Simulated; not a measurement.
# TeH₂ with COS: structure and interaction energy

How do TeH₂ and COS sit together, how strongly do they interact, and which methods get it right?

Computed with an electronic-structure code, Gaussian basis. Level: PBE0-D4 structure, single points in def2-TZVPPD.

Levels: PBE-D4, revPBE-D4, BLYP-D4, r2SCAN-D4, B97M-V, PBE0-D4, B3LYP-D4, HSE06-D4, wB97X-V, wB97M-V, B2PLYP, Hartree-Fock, MP2, CCSD, CCSD(T). The reference is CCSD(T) extrapolated to the basis limit. For elements past Ar these valence bases correlate outer-core shells poorly, so that limit is rough.

Cores are frozen in the correlated methods. Filled d shells of the heavier atoms are correlated. Core potentials replace the inner electrons past krypton, and spin-orbit coupling is left out. B3LYP uses VWN-RPA correlation. B2PLYP carries no dispersion term here.

176 further runs of the same task are left out: 176 set aside as unsound or not needed. Runs told in other sessions of the task aren't counted.

### Step 1. Where the work starts

The pair, from a GFN2-xTB docking trial: 6 atoms, charge 0, spin multiplicity 1.

Atoms are counted from 1 here; the program's logs count them from 0.

Bond lengths: Te1–H2 1.644 Å, Te1–H3 1.644 Å, O4–C5 1.157 Å, C5–S6 1.538 Å. Angles: H2–Te1–H3 87.6°, O4–C5–S6 178.9°.

Geometry (Å):

```
Te    0.2457   -0.8949   -1.4332
H     0.3347   -0.7477   -3.0678
H    -0.2030    0.6858   -1.3854
O    -0.6041   -0.7216    1.3814
C    -0.1730    0.2117    1.9121
S     0.3997    1.4667    2.5929
```

Atoms 1 to 3 are fragment A (TeH₂), the rest fragment B (COS).

### Step 2. A first relaxation in a small basis

File pre/in.yaml:

```yaml
crystal:
  periodic: [false, false, false]
  atoms:
    - {symbol: Te, position_ang: [0.245700, -0.894900, -1.433200]}
    - {symbol: H, position_ang: [0.334700, -0.747700, -3.067800]}
    - {symbol: H, position_ang: [-0.203000, 0.685800, -1.385400]}
    - {symbol: O, position_ang: [-0.604100, -0.721600, 1.381400]}
    - {symbol: C, position_ang: [-0.173000, 0.211700, 1.912100]}
    - {symbol: S, position_ang: [0.399700, 1.466700, 2.592900]}
basis:
  gaussian: {orbitals: def2-SVP}
hamiltonian: {xc: pbe, dispersion: d4}
relax: {f_tol: 0.03, max_steps: 250}
```

Launch:

```console
$ dft run in.yaml --threads 4 --pin off --events-out ev --progress --plain --max-ram 9574MiB
```

Standard output, cut to the lines that bear on the results:

```text
Functional definition: PBE
  name "PBE"
  cite "Perdew, Burke & Ernzerhof, Phys. Rev. Lett. 77, 3865 (1996) doi:10.1103/PhysRevLett.77.3865"
  parent pbe
[...]
942 factors; their error is unknown
[...]
mean field -21231.05546445 eV, -780.2268973924 hartree, gradient 6.0e-5 eV, S^2 0.000000; 0 other end points of the search recorded, 0 dependent functions left out
[...]
reference -21231.05549260 eV, -780.2268984267 hartree; 28, 28 occupied and 54, 54 virtual orbitals, 942 factors
relax step   1: F+E_penalty+E_count = -21231.19403495 eV  Δ(F+E_penalty+E_count) = +0.000e0 eV  max|allowed force component| = 1.715e0 eV/Å  Δτ_max = 0.0000 Å  (26 SCF iters, accepted)
[...]
reference -21231.23612080 eV, -780.2335363908 hartree; 28, 28 occupied and 54, 54 virtual orbitals, 942 factors
Total energy: -21231.35108317 eV, -780.2377611799 hartree
Atom 0 at     0.139823    -1.060900    -1.756214 Å, force     0.006325     0.007188    -0.011554 eV/Å
Atom 1 at     0.506687    -0.782718    -3.375709 Å, force    -0.003858    -0.002272     0.011372 eV/Å
Atom 2 at    -0.354885     0.537844    -1.608373 Å, force    -0.001391    -0.007309     0.001529 eV/Å
Atom 3 at    -0.537708    -0.505487     1.452917 Å, force     0.001294     0.016563     0.014205 eV/Å
Atom 4 at    -0.141877     0.339006     2.167378 Å, force     0.001866    -0.002377    -0.013079 eV/Å
Atom 5 at     0.387960     1.472255     3.120001 Å, force    -0.004236    -0.011792    -0.002473 eV/Å
Dipole moment:     0.037414     0.158067     0.127773 e Å
```

Run time: 3.6 s. Hardware: 4 threads of Intel Xeon 6975P-C, shared host.

Along the way: (the energy doesn't fall at every step)

```csv
step,energy from step 1 (eV),largest force component (eV/Å)
1,0.0000,1.7150
2,-0.1268,0.6284
3,-0.1419,0.4151
4,-0.1483,0.1755
5,-0.1484,0.4292
6,-0.1537,0.2251
7,-0.1554,0.1045
8,-0.1565,0.0259
9,-0.1549,0.1527
10,-0.1570,0.0166
```

Close pairs (by a distance rule), those that changed most:

```csv
bond,before (Å),after (Å),change (Å)
Te1–H2,1.644,1.684,+0.040
Te1–H3,1.644,1.680,+0.036
C5–S6,1.538,1.572,+0.034
O4–C5,1.157,1.175,+0.018
```

### Step 3. Relaxation at PBE0-D4

File relax/in.yaml:

```yaml
crystal:
  periodic: [false, false, false]
  atoms:
    - {symbol: Te, position_ang: [0.139823, -1.060900, -1.756214]}
    - {symbol: H, position_ang: [0.506687, -0.782718, -3.375709]}
    - {symbol: H, position_ang: [-0.354885, 0.537844, -1.608373]}
    - {symbol: O, position_ang: [-0.537708, -0.505487, 1.452917]}
    - {symbol: C, position_ang: [-0.141877, 0.339006, 2.167378]}
    - {symbol: S, position_ang: [0.387960, 1.472255, 3.120001]}
basis:
  gaussian: {orbitals: def2-TZVP}
hamiltonian: {xc: pbe0, dispersion: d4}
relax: {f_tol: 0.005, max_steps: 200}
```

Launch:

```console
$ dft run in.yaml --threads 4 --pin off --events-out ev --progress --plain --max-ram 9574MiB
```

Standard output:

```text
Functional definition: PBE0
  name "PBE0"
  cite "Adamo & Barone, J. Chem. Phys. 110, 6158 (1999) doi:10.1063/1.478522"
[... 2 set-up lines as earlier in the session ...]
  parameter a = 0.25
  parameter kappa = 0.804
  parameter beta = 0.06672455060314922
  exchange = (1 - a)*pbe_x(kappa = kappa, mu = beta*pi^2/3) + a*exact_x
  correlation = pbe_c(beta = beta)
1128 factors; their error is unknown
mean field evaluation 1: about -21236.4524 eV, gradient 4.2e1 eV
mean field evaluation 2: about -21220.8627 eV, gradient 9.5e1 eV
mean field evaluation 4: about -21239.6687 eV, gradient 6.9e0 eV
mean field evaluation 8: about -21239.7854 eV, gradient 1.4e-1 eV
mean field evaluation 16: about -21239.9787 eV, gradient 4.6e-4 eV
mean field -21239.97872882 eV, -780.5548213095 hartree, gradient 4.9e-5 eV, S^2 0.000000; 0 other end points of the search recorded, 0 dependent functions left out
the calculation of the forces begins
reference -21239.97876011 eV, -780.5548224593 hartree; 28, 28 occupied and 133, 133 virtual orbitals, 1128 factors
relax step   1: F+E_penalty+E_count = -21240.07855774 eV  Δ(F+E_penalty+E_count) = +0.000e0 eV  max|allowed force component| = 1.582e0 eV/Å  Δτ_max = 0.0000 Å  (30 SCF iters, accepted)
these checks for a lower state are left out or cut short: starts, cluster_reference, orbital_swaps, neighbouring_geometries, increment
1128 factors; their error is unknown
mean field -21240.02058820 eV, -780.5563596133 hartree, gradient 1.3e-5 eV, S^2 0.000000; 0 other end points of the search recorded, 0 dependent functions left out
the calculation of the forces begins
reference -21240.02061997 eV, -780.5563607809 hartree; 28, 28 occupied and 133, 133 virtual orbitals, 1128 factors
relax step   2: F+E_penalty+E_count = -21240.11568278 eV  Δ(F+E_penalty+E_count) = -3.713e-2 eV  max|allowed force component| = 3.265e-1 eV/Å  Δτ_max = 0.1292 Å  (33 SCF iters, accepted)
these checks for a lower state are left out or cut short: starts, cluster_reference, orbital_swaps, neighbouring_geometries, increment
1128 factors; their error is unknown
mean field evaluation 32: about -21240.0247 eV, gradient 1.1e-5 eV
mean field -21240.02470564 eV, -780.5565109263 hartree, gradient 1.0e-5 eV, S^2 0.000000; 0 other end points of the search recorded, 0 dependent functions left out
the calculation of the forces begins
reference -21240.02473718 eV, -780.5565120856 hartree; 28, 28 occupied and 133, 133 virtual orbitals, 1128 factors
relax step   3: F+E_penalty+E_count = -21240.12228033 eV  Δ(F+E_penalty+E_count) = -6.598e-3 eV  max|allowed force component| = 1.758e-1 eV/Å  Δτ_max = 0.0511 Å  (33 SCF iters, accepted)
[... from here on, the SCF cycles and remarks between the steps are left out ...]
relax step   4: F+E_penalty+E_count = -21240.12328617 eV  Δ(F+E_penalty+E_count) = -1.006e-3 eV  max|allowed force component| = 9.787e-2 eV/Å  Δτ_max = 0.0286 Å  (34 SCF iters, accepted)
relax step   5: F+E_penalty+E_count = -21240.12348079 eV  Δ(F+E_penalty+E_count) = -1.946e-4 eV  max|allowed force component| = 2.240e-2 eV/Å  Δτ_max = 0.0065 Å  (34 SCF iters, accepted)
relax step   6: F+E_penalty+E_count = -21240.12368939 eV  Δ(F+E_penalty+E_count) = -2.086e-4 eV  max|allowed force component| = 4.238e-2 eV/Å  Δτ_max = 0.0121 Å  (34 SCF iters, accepted)
relax step   7: F+E_penalty+E_count = -21240.12432903 eV  Δ(F+E_penalty+E_count) = -6.396e-4 eV  max|allowed force component| = 1.691e-1 eV/Å  Δτ_max = 0.0509 Å  (33 SCF iters, accepted)
relax step   8: F+E_penalty+E_count = -21240.12435618 eV  Δ(F+E_penalty+E_count) = -2.715e-5 eV  max|allowed force component| = 3.233e-1 eV/Å  Δτ_max = 0.0924 Å  (32 SCF iters, accepted)
relax step   9: F+E_penalty+E_count = -21240.12542930 eV  Δ(F+E_penalty+E_count) = -1.073e-3 eV  max|allowed force component| = 1.227e-1 eV/Å  Δτ_max = 0.0190 Å  (33 SCF iters, accepted)
relax step  10: F+E_penalty+E_count = -21240.12623285 eV  Δ(F+E_penalty+E_count) = -8.035e-4 eV  max|allowed force component| = 9.886e-3 eV/Å  Δτ_max = 0.0520 Å  (32 SCF iters, accepted)
relax step  11: F+E_penalty+E_count = -21240.12303480 eV  Δ(F+E_penalty+E_count) = +3.198e-3 eV  max|allowed force component| = 3.309e-1 eV/Å  Δτ_max = 0.1967 Å  (38 SCF iters, rejected (line search))
relax step  12: F+E_penalty+E_count = -21240.12716566 eV  Δ(F+E_penalty+E_count) = -9.328e-4 eV  max|allowed force component| = 6.766e-2 eV/Å  Δτ_max = 0.0961 Å  (32 SCF iters, accepted)
relax step  13: F+E_penalty+E_count = -21240.12626952 eV  Δ(F+E_penalty+E_count) = +8.961e-4 eV  max|allowed force component| = 2.152e-1 eV/Å  Δτ_max = 0.0797 Å  (33 SCF iters, rejected (line search))
relax step  14: F+E_penalty+E_count = -21240.12804906 eV  Δ(F+E_penalty+E_count) = -8.834e-4 eV  max|allowed force component| = 8.011e-2 eV/Å  Δτ_max = 0.0391 Å  (33 SCF iters, accepted)
relax step  15: F+E_penalty+E_count = -21240.12864616 eV  Δ(F+E_penalty+E_count) = -5.971e-4 eV  max|allowed force component| = 1.048e-1 eV/Å  Δτ_max = 0.0488 Å  (32 SCF iters, accepted)
relax step  16: F+E_penalty+E_count = -21240.12906957 eV  Δ(F+E_penalty+E_count) = -4.234e-4 eV  max|allowed force component| = 1.542e-1 eV/Å  Δτ_max = 0.0725 Å  (31 SCF iters, accepted)
relax step  17: F+E_penalty+E_count = -21240.12982791 eV  Δ(F+E_penalty+E_count) = -7.583e-4 eV  max|allowed force component| = 1.057e-1 eV/Å  Δτ_max = 0.0161 Å  (34 SCF iters, accepted)
relax step  18: F+E_penalty+E_count = -21240.13082028 eV  Δ(F+E_penalty+E_count) = -9.924e-4 eV  max|allowed force component| = 4.468e-2 eV/Å  Δτ_max = 0.0554 Å  (32 SCF iters, accepted)
relax step  19: F+E_penalty+E_count = -21240.12806821 eV  Δ(F+E_penalty+E_count) = +2.752e-3 eV  max|allowed force component| = 4.096e-1 eV/Å  Δτ_max = 0.1808 Å  (38 SCF iters, rejected (line search))
relax step  20: F+E_penalty+E_count = -21240.13169574 eV  Δ(F+E_penalty+E_count) = -8.755e-4 eV  max|allowed force component| = 9.220e-2 eV/Å  Δτ_max = 0.0884 Å  (33 SCF iters, accepted)
relax step  21: F+E_penalty+E_count = -21240.13189376 eV  Δ(F+E_penalty+E_count) = -1.980e-4 eV  max|allowed force component| = 2.241e-1 eV/Å  Δτ_max = 0.0985 Å  (32 SCF iters, accepted)
relax step  22: F+E_penalty+E_count = -21240.13273857 eV  Δ(F+E_penalty+E_count) = -8.448e-4 eV  max|allowed force component| = 8.419e-2 eV/Å  Δτ_max = 0.0152 Å  (35 SCF iters, accepted)
relax step  23: F+E_penalty+E_count = -21240.13275681 eV  Δ(F+E_penalty+E_count) = -1.823e-5 eV  max|allowed force component| = 6.094e-2 eV/Å  Δτ_max = 0.0343 Å  (33 SCF iters, accepted)
relax step  24: F+E_penalty+E_count = -21240.13313324 eV  Δ(F+E_penalty+E_count) = -3.764e-4 eV  max|allowed force component| = 2.441e-2 eV/Å  Δτ_max = 0.0371 Å  (32 SCF iters, accepted)
relax step  25: F+E_penalty+E_count = -21240.13212071 eV  Δ(F+E_penalty+E_count) = +1.013e-3 eV  max|allowed force component| = 6.108e-2 eV/Å  Δτ_max = 0.0788 Å  (31 SCF iters, rejected (line search))
relax step  26: F+E_penalty+E_count = -21240.13325174 eV  Δ(F+E_penalty+E_count) = -1.185e-4 eV  max|allowed force component| = 1.034e-2 eV/Å  Δτ_max = 0.0207 Å  (34 SCF iters, accepted)
relax step  27: F+E_penalty+E_count = -21240.13340358 eV  Δ(F+E_penalty+E_count) = -1.518e-4 eV  max|allowed force component| = 9.351e-2 eV/Å  Δτ_max = 0.0810 Å  (32 SCF iters, accepted)
relax step  28: F+E_penalty+E_count = -21240.13358381 eV  Δ(F+E_penalty+E_count) = -1.802e-4 eV  max|allowed force component| = 3.100e-2 eV/Å  Δτ_max = 0.0161 Å  (33 SCF iters, accepted)
relax step  29: F+E_penalty+E_count = -21240.13365436 eV  Δ(F+E_penalty+E_count) = -7.054e-5 eV  max|allowed force component| = 1.828e-2 eV/Å  Δτ_max = 0.0142 Å  (34 SCF iters, accepted)
relax step  30: F+E_penalty+E_count = -21240.13376277 eV  Δ(F+E_penalty+E_count) = -1.084e-4 eV  max|allowed force component| = 1.420e-2 eV/Å  Δτ_max = 0.0401 Å  (34 SCF iters, accepted)
relax step  31: F+E_penalty+E_count = -21240.13376225 eV  Δ(F+E_penalty+E_count) = +5.279e-7 eV  max|allowed force component| = 3.714e-2 eV/Å  Δτ_max = 0.0463 Å  (34 SCF iters, rejected (line search))
relax step  32: F+E_penalty+E_count = -21240.13377036 eV  Δ(F+E_penalty+E_count) = -7.582e-6 eV  max|allowed force component| = 2.022e-2 eV/Å  Δτ_max = 0.0229 Å  (32 SCF iters, accepted)
relax step  33: F+E_penalty+E_count = -21240.13382469 eV  Δ(F+E_penalty+E_count) = -5.433e-5 eV  max|allowed force component| = 1.927e-2 eV/Å  Δτ_max = 0.0220 Å  (34 SCF iters, accepted)
relax step  34: F+E_penalty+E_count = -21240.13383493 eV  Δ(F+E_penalty+E_count) = -1.024e-5 eV  max|allowed force component| = 6.344e-3 eV/Å  Δτ_max = 0.0108 Å  (35 SCF iters, accepted)
relax step  35: F+E_penalty+E_count = -21240.13384057 eV  Δ(F+E_penalty+E_count) = -5.638e-6 eV  max|allowed force component| = 6.669e-3 eV/Å  Δτ_max = 0.0062 Å  (34 SCF iters, accepted)
these checks for a lower state are left out or cut short: starts, cluster_reference, orbital_swaps, neighbouring_geometries, increment
1128 factors; their error is unknown
mean field -21240.02404628 eV, -780.5564866953 hartree, gradient 1.1e-5 eV, S^2 0.000000; 0 other end points of the search recorded, 0 dependent functions left out
the calculation of the forces begins
reference -21240.02407722 eV, -780.5564878326 hartree; 28, 28 occupied and 133, 133 virtual orbitals, 1128 factors
relax step  36: F+E_penalty+E_count = -21240.13384246 eV  Δ(F+E_penalty+E_count) = -1.893e-6 eV  max|allowed force component| = 2.989e-3 eV/Å  Δτ_max = 0.0034 Å  (35 SCF iters, accepted)
1128 factors; their error is unknown
mean field evaluation 288: about -21240.0240 eV, gradient 3.3e-3 eV
mean field -21240.02404628 eV, -780.5564866953 hartree, gradient 1.1e-5 eV, S^2 0.000000; 1 other end points of the search recorded, 0 dependent functions left out
the calculation of the forces begins
reference -21240.02407722 eV, -780.5564878326 hartree; 28, 28 occupied and 133, 133 virtual orbitals, 1128 factors
Total energy: -21240.13387341 eV, -780.5605227680 hartree
Atom 0 at     0.302191    -0.985707    -1.594663 Å, force    -0.001173    -0.000227     0.001298 eV/Å
Atom 1 at     0.982282    -0.292306    -2.936021 Å, force     0.000700     0.000663    -0.001377 eV/Å
Atom 2 at    -0.963135     0.078473    -1.670565 Å, force     0.000470    -0.000454     0.000131 eV/Å
Atom 3 at    -1.087971    -0.346145     1.693893 Å, force    -0.002691    -0.000100    -0.001282 eV/Å
Atom 4 at    -0.208868     0.322259     2.027798 Å, force     0.002989    -0.001081     0.001441 eV/Å
Atom 5 at     0.975502     1.223426     2.479558 Å, force    -0.000295     0.001198    -0.000211 eV/Å
Dipole moment:     0.115009     0.129597     0.021031 e Å
```

Wall time 37 s (4 threads of Intel Xeon 6975P-C, shared host).

The steps of the relaxation: (not every step is listed) (the energy doesn't fall at every step)

```csv
step,energy from step 1 (eV),largest force component (eV/Å)
1,0.0000,1.5818
2,-0.0371,0.3265
3,-0.0437,0.1758
4,-0.0447,0.0979
5,-0.0449,0.0224
6,-0.0451,0.0424
7,-0.0458,0.1691
8,-0.0458,0.3233
9,-0.0469,0.1227
11,-0.0445,0.3309
13,-0.0477,0.2152
15,-0.0501,0.1048
17,-0.0513,0.1057
19,-0.0495,0.4096
21,-0.0533,0.2241
23,-0.0542,0.0609
25,-0.0536,0.0611
27,-0.0548,0.0935
29,-0.0551,0.0183
31,-0.0552,0.0371
32,-0.0552,0.0202
33,-0.0553,0.0193
34,-0.0553,0.0063
35,-0.0553,0.0067
36,-0.0553,0.0030
```

Close pairs (by a distance rule), those that changed most:

```csv
bond,before (Å),after (Å),change (Å)
Te1–H2,1.684,1.656,-0.028
Te1–H3,1.680,1.655,-0.025
O4–C5,1.175,1.154,-0.021
C5–S6,1.572,1.555,-0.017
```

The shortest distance between the fragments is H3–O4, 3.39 Å; measured against covalent radii the tightest is Te1–O4, 3.63 Å.

Counterpoise needs three runs a level at this geometry: the pair (ab), and each fragment in the basis of the whole pair, with ghost atoms in place of the other (a, b).

### Step 4. PBE-D4/def2-TZVPPD

File ab/in.yaml:

```yaml
crystal:
  periodic: [false, false, false]
  atoms:
    - {symbol: Te, position_ang: [0.302191, -0.985707, -1.594663]}
    - {symbol: H, position_ang: [0.982282, -0.292306, -2.936021]}
    - {symbol: H, position_ang: [-0.963135, 0.078473, -1.670565]}
    - {symbol: O, position_ang: [-1.087971, -0.346145, 1.693893]}
    - {symbol: C, position_ang: [-0.208868, 0.322259, 2.027798]}
    - {symbol: S, position_ang: [0.975502, 1.223426, 2.479558]}
basis:
  gaussian: {orbitals: "def2-TZVPPD.json"}
hamiltonian: {xc: pbe, dispersion: d4}
```

File a/in.yaml:

```yaml
crystal:
  periodic: [false, false, false]
  atoms:
    - {symbol: Te, position_ang: [0.302191, -0.985707, -1.594663]}
    - {symbol: H, position_ang: [0.982282, -0.292306, -2.936021]}
    - {symbol: H, position_ang: [-0.963135, 0.078473, -1.670565]}
basis:
  gaussian:
    orbitals: "def2-TZVPPD.json"
    ghost_atoms:
      - {symbol: O, position_ang: [-1.087971, -0.346145, 1.693893]}
      - {symbol: C, position_ang: [-0.208868, 0.322259, 2.027798]}
      - {symbol: S, position_ang: [0.975502, 1.223426, 2.479558]}
hamiltonian: {xc: pbe, dispersion: d4}
```

File b/in.yaml:

```yaml
crystal:
  periodic: [false, false, false]
  atoms:
    - {symbol: O, position_ang: [-1.087971, -0.346145, 1.693893]}
    - {symbol: C, position_ang: [-0.208868, 0.322259, 2.027798]}
    - {symbol: S, position_ang: [0.975502, 1.223426, 2.479558]}
basis:
  gaussian:
    orbitals: "def2-TZVPPD.json"
    ghost_atoms:
      - {symbol: Te, position_ang: [0.302191, -0.985707, -1.594663]}
      - {symbol: H, position_ang: [0.982282, -0.292306, -2.936021]}
      - {symbol: H, position_ang: [-0.963135, 0.078473, -1.670565]}
hamiltonian: {xc: pbe, dispersion: d4}
```

The basis file named in the input lies beside it (Basis Set Exchange, JSON).

The same command starts each run, in its folder.

Launch:

```console
$ dft run in.yaml --threads 4 --pin off --events-out ev --progress --plain --max-ram 9574MiB
```

Output in ab, cut to the lines that bear on the results:

```text
[... 4 set-up lines as earlier in the session ...]
[...]
1243 factors; their error is unknown
[...]
mean field -21238.98285992 eV, -780.5182238023 hartree, gradient 7.7e-5 eV, S^2 0.000000; 0 other end points of the search recorded, 0 dependent functions left out
reference -21238.98292865 eV, -780.5182263281 hartree; 28, 28 occupied and 193, 193 virtual orbitals, 1243 factors
Total energy: -21239.10779052 eV, -780.5228149173 hartree
```

Output in a, cut to the lines that bear on the results:

```text
[... 4 set-up lines as earlier in the session ...]
[...]
1220 factors; their error is unknown
[...]
mean field -7325.28603874 eV, -269.1992966665 hartree, gradient 5.1e-5 eV, S^2 0.000000; 0 other end points of the search recorded, 0 dependent functions left out
reference -7325.28609097 eV, -269.1992985859 hartree; 13, 13 occupied and 208, 208 virtual orbitals, 1220 factors
Total energy: -7325.31002946 eV, -269.2001783093 hartree
```

Output in b, cut to the lines that bear on the results:

```text
[... 4 set-up lines as earlier in the session ...]
[...]
1110 factors; their error is unknown
[...]
mean field -13913.67878601 eV, -511.3182643556 hartree, gradient 4.7e-5 eV, S^2 0.000000; 0 other end points of the search recorded, 0 dependent functions left out
reference -13913.67883922 eV, -511.3182663110 hartree; 15, 15 occupied and 206, 206 virtual orbitals, 1110 factors
Total energy: -13913.72608105 eV, -511.3200024164 hartree
```

Times: 0.85 s (ab), 0.6 s (a), 0.7 s (b) on 4 threads of Intel Xeon 6975P-C, shared host.

E(ab) − E(a) − E(b) = -6.92 kJ/mol.

### Step 5. r2SCAN-D4/def2-TZVPPD

Each input of step 4 (ab, a, b) changes in the same lines:

```diff
-hamiltonian: {xc: pbe, dispersion: d4}
+hamiltonian: {xc: r2scan, dispersion: d4}
```

The same command starts each run, in its folder.

Launch:

```console
$ dft run in.yaml --threads 4 --pin off --events-out ev --progress --plain --max-ram 9574MiB
```

Log of ab, cut to the lines that bear on the results:

```text
Functional definition: r2SCAN
  name "r2SCAN"
  cite "Furness, Kaplan, Ning, Perdew & Sun, J. Phys. Chem. Lett. 11, 8208 (2020) doi:10.1021/acs.jpclett.0c02405"
  cite "Furness, Kaplan, Ning, Perdew & Sun, J. Phys. Chem. Lett. 11, 9248 (2020) doi:10.1021/acs.jpclett.0c03077"
  parent r2scan
[...]
1243 factors; their error is unknown
[...]
mean field -21247.65713695 eV, -780.8369976037 hartree, gradient 1.6e-5 eV, S^2 0.000000; 0 other end points of the search recorded, 0 dependent functions left out
reference -21247.65715842 eV, -780.8369983925 hartree; 28, 28 occupied and 193, 193 virtual orbitals, 1243 factors
Total energy: -21247.68988407 eV, -780.8382010379 hartree
```

Output in a, cut to the lines that bear on the results:

```text
[... 5 set-up lines as earlier in the session ...]
[...]
1220 factors; their error is unknown
[...]
mean field -7328.40144812 eV, -269.3137858494 hartree, gradient 4.5e-5 eV, S^2 0.000000; 0 other end points of the search recorded, 0 dependent functions left out
reference -7328.40146314 eV, -269.3137864016 hartree; 13, 13 occupied and 208, 208 virtual orbitals, 1220 factors
Total energy: -7328.40646877 eV, -269.3139703551 hartree
```

Log of b, cut to the lines that bear on the results:

```text
[... 5 set-up lines as earlier in the session ...]
[...]
1110 factors; their error is unknown
[...]
mean field -13919.21933449 eV, -511.5218757566 hartree, gradient 4.4e-5 eV, S^2 0.000000; 0 other end points of the search recorded, 0 dependent functions left out
reference -13919.21935196 eV, -511.5218763987 hartree; 15, 15 occupied and 206, 206 virtual orbitals, 1110 factors
Total energy: -13919.22951888 eV, -511.5222500261 hartree
```

They took 1.5 s (ab), 1.1 s (a), 1.1 s (b) on 4 threads of Intel Xeon 6975P-C, shared host.

Interaction energy, ab − a − b: -5.20 kJ/mol.

(Continued in part 2 of 4.)
